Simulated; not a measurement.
# MnAu2 (I4/mmm): which electronic and magnetic state is lowest, part 3 of 4

Task: compare starts of the moments and shells of MnAu2 (I4/mmm) at a fixed cell.

DFT PBEsol, scalar-relativistic, plane waves, PAW. The steps go on from the part before.

**5. Antiferromagnetic, doubled cell, propagation vector (1/2, 1/2, 1/2)**

The COD entry's cell or inner coordinates are ideal or old and differ from later refinements, so a difference from it is no clean test against experiment.

input.yaml reads:

```yaml
crystal:
  lattice:
    - [0.0, 3.3524396958, 0.0]
    - [3.3524396958, 0.0, 0.0]
    - [3.3524396958, 3.3524396958, -8.6462212282]
  atoms:
    - { symbol: Mn, position: [0.0, 0.0, 1.0], spin: 3.5 }
    - { symbol: Au, position: [0.339324743, 0.339324743, 0.660675257] }
    - { symbol: Au, position: [0.660675257, 0.660675257, 0.339324743] }
    - { symbol: Mn, position: [0.0, 0.0, 0.5], spin: -3.5 }
    - { symbol: Au, position: [0.339324743, 0.339324743, 0.160675257] }
    - { symbol: Au, position: [0.660675257, 0.660675257, 0.839324743] }
basis:
  ecutwfc: 420
  ecutrho_ratio: 4
kpoints:
  mp_grid: { grid: [14, 14, 7] }
hamiltonian:
  xc: pbesol
scf:
  occupations: { method: gaussian, width: 0.05 }
output:
  forces: true
  stress: true
  eigenvalues: true
  populations: true
magnetization:
  spin_polarized: true
```

Started as:

```console
> dft run input.yaml --threads 4 --pin off --max-ram 9216MiB --backend cpu --events-out ev --progress --plain --runs-dir out
```

Standard output:

```text
Warning: RAYON_NUM_THREADS=4 ignored (pool sized by the plan → 4); use --threads N
Engine: dft, x86_64-unknown-linux-gnu
Pseudopotentials: kind: paw
Pseudopotential: Mn, paw, valence charge 15, recommended cutoff 420 eV (normal), Mn.paw
Pseudopotential: Au, paw, valence charge 19, recommended cutoff 420 eV (normal), Au.paw
Functional definition: PBEsol
  exchange = pbesol_x
  correlation = pbesol_c
Crystal: 6 atoms, lattice volume = 97.174 Å³
Basis set: ecut = 420 eV, 1893 PW (Γ), exchange–correlation on 48×48×144 points (8 copies of the dense FFT grid, shifted against one another)
Bands: 68, of which v1, the nominal top of the filled ones, is band 53 counted from 1 (52 counted from 0)
Symmetry: 16 space group operations
Space group: P4/mmm (ITA 123), of the structure as read, at distance tolerance 4.6e-5 Å
Magnetic group: BNS 123.350 (UNI 1010), of the structure as read, at distance tolerance 4.6e-5 Å
k-points: 144 of 1372
Non-local potential: Mn, projectors of the file, l = 0: 3, l = 1: 2, l = 2: 3, l = 3: 1
Non-local potential: Au, projectors of the file, l = 0: 3, l = 1: 2, l = 2: 2, l = 3: 1
PAW form: soft (Blöchl's): semilocal exchange-correlation on the pseudo side does not see the compensation charge
PAW frozen core: Mn, regenerated for the run's functional, and the local potential with it (the file was generated under x = pbe(κ = 0.804, μ = 0.2195149727645171), c = pbe(β = 0.06672455060314922))
PAW frozen core: Au, regenerated for the run's functional, and the local potential with it (the file was generated under x = pbe(κ = 0.804, μ = 0.2195149727645171), c = pbe(β = 0.06672455060314922))
PAW one-centre angular grid: Mn, 590 points (default); XC on 64 Gauss nodes
PAW one-centre angular grid: Au, 590 points (default); XC on 64 Gauss nodes
Initial density: superposition of atomic densities (chi_scale 0.1, normalization cell, long waves kept (reshape's long-wave potential 0.00 eV rms))
Starting moments: Σ|m| = 7 μB on 2 of 6 sites
Starting magnetic order: antiferromagnet; a translation exchanges its spin sublattices: spin-degenerate at every k-point
Initial wavefunctions: pseudopotential atomic-orbital guess
Functional: x = pbesol(κ = 0.804, μ = 0.12345679012345678), c = pbesol(β = 0.046)
SCF iter   1: F=—  HF=-59773.460425 eV  |F-HF|=—  |Δ(HF+E_count)|=         —  Δρ=1.11e-1 (↑1.11e-1 ↓1.11e-1)  dr2=7.50e1  dr2_m=2.16e-1  M=0.000 μB ∫|m|=7.251 μB  β_m=0.30  ethr=3.10e-3  ⟨swp⟩=4.7  Hψ=30796  notcnv=0  defer=172
Mixer restart at iter 1: flushing history
preconditioner: auto → Kerker (q_TF=auto, 2.768 Å⁻¹)  [metal: Δε(μ)=0.003 eV  Ē_g=8.145 eV  σ=0.050 eV  W_gap=0.04  n_scr=38 (ndim 8)  ℏωp=28.7 eV  f_vac=0.000  D(μ)=5.52/eV (n_scr^D=56)]
spin=Collinear: Kerker preconditioning applied to the charge; magnetization (m = ρ↑ − ρ↓) channel mixes plain (no charge-response kernel on spin).
SCF iter   2: F=—  HF=-59769.290378 eV  |F-HF|=—  |Δ(HF+E_count)|=    4.17e0  Δρ=5.26e-2 (↑5.26e-2 ↓5.26e-2)  dr2=1.89e1  dr2_m=2.91e-1  M=0.000 μB ∫|m|=7.842 μB  β_m=0.41  ethr=3.10e-3  ⟨swp⟩=3.0  Hψ=18560  notcnv=0  defer=1192
SCF iter   3: F=—  HF=-59766.402235 eV  |F-HF|=—  |Δ(HF+E_count)|=    2.89e0  Δρ=2.09e-2 (↑2.09e-2 ↓2.09e-2)  dr2=2.22e0  dr2_m=1.85e-1  M=0.000 μB ∫|m|=8.232 μB  β_m=0.54  ethr=3.10e-3  ⟨swp⟩=2.3  Hψ=16477  notcnv=0  defer=1232
SCF iter   4: F=—  HF=-59765.880749 eV  |F-HF|=—  |Δ(HF+E_count)|=   5.21e-1  Δρ=1.11e-2 (↑1.11e-2 ↓1.11e-2)  dr2=2.54e-1  dr2_m=2.27e-2  M=0.000 μB ∫|m|=8.451 μB  β_m=0.64  ethr=2.10e-3  ⟨swp⟩=2.6  Hψ=13363  notcnv=0  defer=1203
SCF iter   5: F=—  HF=-59766.000454 eV  |F-HF|=—  |Δ(HF+E_count)|=   1.20e-1  Δρ=6.34e-3 (↑6.34e-3 ↓6.34e-3)  dr2=1.08e-1  dr2_m=9.72e-3  M=0.000 μB ∫|m|=8.558 μB  β_m=0.82  ethr=2.40e-4  ⟨swp⟩=2.4  Hψ=17478  notcnv=0  defer=1185
SCF iter   6: F=—  HF=-59766.029898 eV  |F-HF|=—  |Δ(HF+E_count)|=   2.94e-2  Δρ=1.95e-3 (↑1.95e-3 ↓1.95e-3)  dr2=1.10e-2  dr2_m=1.87e-3  M=0.000 μB ∫|m|=8.599 μB  β_m=0.91  ethr=1.02e-4  ⟨swp⟩=2.4  Hψ=14557  notcnv=0  defer=1185
SCF iter   7: F=—  HF=-59766.028559 eV  |F-HF|=—  |Δ(HF+E_count)|=   1.34e-3  Δρ=6.32e-4 (↑6.32e-4 ↓6.32e-4)  dr2=4.24e-4  dr2_m=2.83e-4  M=0.000 μB ∫|m|=8.596 μB  β_m=0.95  ethr=1.04e-5  ⟨swp⟩=2.0  Hψ=12987  notcnv=0  defer=1187
SCF iter   8: F=—  HF=-59766.028458 eV  |F-HF|=—  |Δ(HF+E_count)|=   1.02e-4  Δρ=7.04e-5 (↑7.04e-5 ↓7.04e-5)  dr2=2.24e-5  dr2_m=6.80e-8  M=0.000 μB ∫|m|=8.595 μB  β_m=0.98  ethr=4.00e-7  ⟨swp⟩=2.1  Hψ=11948  notcnv=0  defer=1190
SCF iter   9: F=—  HF=-59766.028462 eV  |F-HF|=—  |Δ(HF+E_count)|=   4.38e-6  Δρ=3.25e-5 (↑3.25e-5 ↓3.25e-5)  dr2=2.03e-6  dr2_m=4.59e-7  M=0.000 μB ∫|m|=8.596 μB  β_m=0.99  ethr=2.11e-8  ⟨swp⟩=2.0  Hψ=14018  notcnv=0  defer=1190
SCF iter  10: F=—  HF=-59766.028461 eV  |F-HF|=—  |Δ(HF+E_count)|=   4.46e-7  Δρ=8.24e-6 (↑8.24e-6 ↓8.24e-6)  dr2=9.58e-8  dr2_m=4.72e-8  M=0.000 μB ∫|m|=8.596 μB  β_m=0.99  ethr=1.91e-9  ⟨swp⟩=2.0  Hψ=13652  notcnv=0  defer=1190
SCF iter  11: F=-59766.028461 eV  HF=-59766.028461 eV  |F-HF|=3.14e-8  |Δ(HF+E_count)|=   1.07e-8  Δρ=2.48e-6 (↑2.48e-6 ↓2.48e-6)  dr2=3.63e-8  dr2_m=7.29e-11  M=0.000 μB ∫|m|=8.596 μB  ethr=9.04e-11  ⟨swp⟩=9.2  Hψ=46184  notcnv=0
SCF 1 converged in 11 iterations: F = -59766.028461 eV  dr2 = 3.63e-8
WARN: an SCF from ferromagnetic starting moments (-3.93, 0.00, 0.00, -3.93, 0.00, 0.00 Bohr magnetons, atom by atom) was not made, by what the run has read of turns of its moments that order reads lower: the deck asks for what bars it, or types moments that do (magnetization.spin_polarized, in the input reference, names some of the keys), or the run goes by scf.lower_state_search: light, the default, which as a rule tries one only behind a close that has lost an order of both signs, or on which an open d or half-filled 4f shell of a PAW file has lost a moment that was set nearer to Hund's than to what is left; or, under a Hubbard U, one that names an f shell that the input leaves bare beside given moments, or a larger moment for a shell of low spin that is given one. standard, with a start from the atoms, tries one behind each close (in a relaxation, ahead of its steps or at their end). To set out from that order, type those moments (crystal.atoms[].spin; where shells were raised to Hund's moment, beside crystal.symmetry.detect: false) under scf.lower_state_search: light. The bands of the close that named these starting moments, or of the one ahead of a search that led to it (under cold or Methfessel-Paxton smearing those of the Gaussian ahead of it) read a cost of -269.78 meV for the turn to them, carried on from a small turn (-269.78 by the pairs of d shells alone)
SCF converged after 11 iterations
Magnetization: 0.0000 μB (53.0000 up, 53.0000 down)
Absolute magnetization: 8.6013 μB (∫|ρ↑−ρ↓|, with the PAW one-centre terms)
Spin contamination: 4.3813 ħ² per cell (⟨S²⟩ above its minimum at these occupations)
Per-site moments (μB) at R_I (Å): [(3.8891126332025294, 1.133391815765834), (-0.05965403489797327, 1.133391815765834), (-0.05965403489797388, 1.133391815765834), (-3.8891126332025294, 1.133391815765834), (0.059654034897973725, 1.1333918157658343), (0.05965403489797334, 1.133391815765834)]
Free energy (F): -59766.028461 eV
Harris-Foulkes:  -59766.028461 eV  (|F-HF|=3.14e-8)
Internal energy: -59766.023935 eV  (E = F + TS)
E sigma→0 (E₀):  -59766.026198 eV
Entropy (-TS):   -0.004526 eV (-0.754 meV/atom)
Fermi energy:    19.115961 eV
--- Per-component energies (eV) ---
  E_band       = -1337.581903
  E_kinetic    = 3020.477175
  E_local      = -10638.330388  (includes V_loc(G=0)·N_el)
  E_nonlocal   = 804.463549
  E_hartree    = 4461.030022
  E_xc         = -1131.177189
  E_vxc        = -1387.398809  (∫ρ·V_xc dr)
  E_paw        = -40809.336368  (= ΣΔE_a)
  E_vpaw       = -2058.859649  (= ΣTr[D̂ρ^β])
  E_aug_tail   = 0.005510  (compensation charges beyond the density's cutoff)
  E_ewald      = -15474.733463
  E_core_change = 1.577217  (= ΣΔE_core)
  E_smearing   = -0.004526  (= −TS)
  E_closure    = 0.000000  (closes the sum)
  Σ components = -59766.028461   (vs F -59766.028461, Δ=0.00e0)
--- Forces (eV/Å), atoms counted from 1 ---
  atom   1  Mn     0.00000000     0.00000000     0.00000000
  atom   2  Au     0.00000000    -0.00000000    -0.13848969
  atom   3  Au     0.00000000    -0.00000000     0.13848969
  atom   4  Mn     0.00000000     0.00000000     0.00000000
  atom   5  Au     0.00000000     0.00000000    -0.13848969
  atom   6  Au     0.00000000     0.00000000     0.13848969
  max |Σ_I F_I| component: 8.13e-20 eV/Å
--- Stress (GPa, compression-positive) ---
       -0.730875       0.000000       0.000000
        0.000000      -0.730875       0.000000
        0.000000       0.000000       0.492451
  P = ⅓ Tr σ = -0.3231 GPa (-3.231 kbar)
--- Band table (eV; the first three rows and the last of 288) ---
  k-point 0 ↑: bands = ["-86.8778", "-86.8742", "-86.8305", "-86.8269", "-62.0570", "-57.8864", "-38.3537", "-38.2733", "-38.2706", "-38.2706", "-38.2643", "-38.2622", "-38.2622", "-38.1832", "-38.1671", "-38.1671", "-38.1587", "-38.1587", "-30.9224", "-30.9224", "-30.9178", "-26.8264", "-26.8264", "-26.8157", "9.3736", "11.1898", "12.0935", "12.4259", "12.5085", "12.9767", "13.1245", "13.8337", "13.8337", "13.9514", "13.9736", "14.0906", "14.3703", "14.5815", "14.5815", "14.8261", "14.8261", "15.0416", "15.4167", "15.4554", "15.4554", "16.1098", "16.4428", "16.7027", "16.7100", "16.9943", "16.9943", "17.5405", "19.3772", "19.8718", "20.1730", "20.1730", "20.6669", "21.6321", "22.3490", "24.0183", "24.0183", "28.5160", "28.5160", "28.8191", "28.8337", "28.8337", "29.4708", "29.8715"]
  k-point 1 ↑: bands = ["-86.8778", "-86.8742", "-86.8305", "-86.8269", "-62.0570", "-57.8864", "-38.3523", "-38.2852", "-38.2703", "-38.2703", "-38.2625", "-38.2625", "-38.2524", "-38.1847", "-38.1668", "-38.1668", "-38.1590", "-38.1590", "-30.9224", "-30.9224", "-30.9178", "-26.8264", "-26.8264", "-26.8157", "9.4240", "10.9659", "12.2063", "12.4429", "12.6696", "12.9363", "13.0614", "13.8525", "13.8525", "13.9585", "13.9853", "14.1471", "14.3459", "14.4640", "14.4640", "14.9412", "14.9412", "15.0013", "15.4526", "15.4568", "15.4568", "16.0818", "16.3412", "16.7173", "16.8063", "16.9763", "16.9763", "17.5455", "19.2320", "19.8717", "20.1463", "20.1463", "20.6666", "21.3379", "22.9262", "24.1593", "24.1593", "27.6718", "27.6718", "28.2920", "29.6980", "29.7213", "29.7213", "29.8995"]
  k-point 2 ↑: bands = ["-86.8778", "-86.8742", "-86.8305", "-86.8269", "-62.0570", "-57.8864", "-38.3484", "-38.2990", "-38.2697", "-38.2697", "-38.2632", "-38.2632", "-38.2387", "-38.1885", "-38.1660", "-38.1660", "-38.1597", "-38.1597", "-30.9224", "-30.9224", "-30.9178", "-26.8264", "-26.8264", "-26.8157", "9.5725", "10.5626", "12.3534", "12.4912", "12.8412", "12.8956", "13.0691", "13.9086", "13.9086", "13.9363", "14.0177", "14.2872", "14.2880", "14.2891", "14.2891", "14.8915", "15.0981", "15.0981", "15.4608", "15.4608", "15.5433", "16.0070", "16.1953", "16.7332", "16.9337", "16.9337", "16.9621", "17.5565", "18.9058", "19.8716", "20.0890", "20.0890", "20.6662", "21.0969", "23.9214", "24.5552", "24.5552", "26.7481", "26.7481", "27.3201", "29.9200", "29.9626", "30.7760", "30.7760"]
  k-point 143 ↓: bands = ["-86.8765", "-86.8730", "-86.8305", "-86.8269", "-62.0554", "-57.8845", "-38.3326", "-38.2958", "-38.2958", "-38.2911", "-38.2911", "-38.2891", "-38.2434", "-38.1989", "-38.1707", "-38.1707", "-38.1662", "-38.1662", "-30.9350", "-30.9350", "-30.9159", "-26.8423", "-26.8423", "-26.8129", "12.2468", "12.2799", "12.4814", "12.6455", "13.0526", "13.0526", "13.1827", "13.1827", "14.2730", "14.3915", "14.4285", "14.4285", "14.6981", "14.6981", "15.6285", "15.7931", "15.8362", "15.8547", "15.8870", "15.9309", "15.9908", "16.0977", "16.0977", "16.9905", "17.0018", "17.0661", "17.8058", "17.8058", "20.0869", "20.0869", "20.1505", "21.0575", "21.0694", "21.3057", "21.3057", "22.0525", "22.5237", "22.6818", "24.2747", "25.1729", "25.5048", "25.8004", "25.9481", "25.9481"]
--- Löwdin populations: 6 sites ---
  site symbol       q [e]    m [muB]
     0     Mn     14.5244     4.0976
     1     Au     18.9126    -0.0593
     2     Au     18.9126    -0.0593
     3     Mn     14.5244    -4.0976
     4     Au     18.9126     0.0593
     5     Au     18.9126     0.0593
  spilling = 0.012272 (of n_electrons = 106.000000)
```

Caution: the run may have ended on a state that is not the lowest.

Run time: 24 s. Hardware: 4 threads of Intel Xeon Platinum 8488C (Sapphire Rapids), shared host; peak memory 1.4 GiB.

In short: volume 16.196 Å³/atom, pressure -0.32 GPa, a metal on this mesh, spin moments in the atoms' spheres Mn 3.89, -3.89; Au -0.06, 0.06 μB.

Spin moments on the atoms, as numbers (without spin–orbit coupling a common turn of all moments is arbitrary):

| atom | x (μB) | y (μB) | z (μB) |
| --- | --- | --- | --- |
| Mn1 | 0.00 | 0.00 | 3.89 |
| Mn4 | 0.00 | 0.00 | -3.89 |

(Part 3 of 4 ends here.)
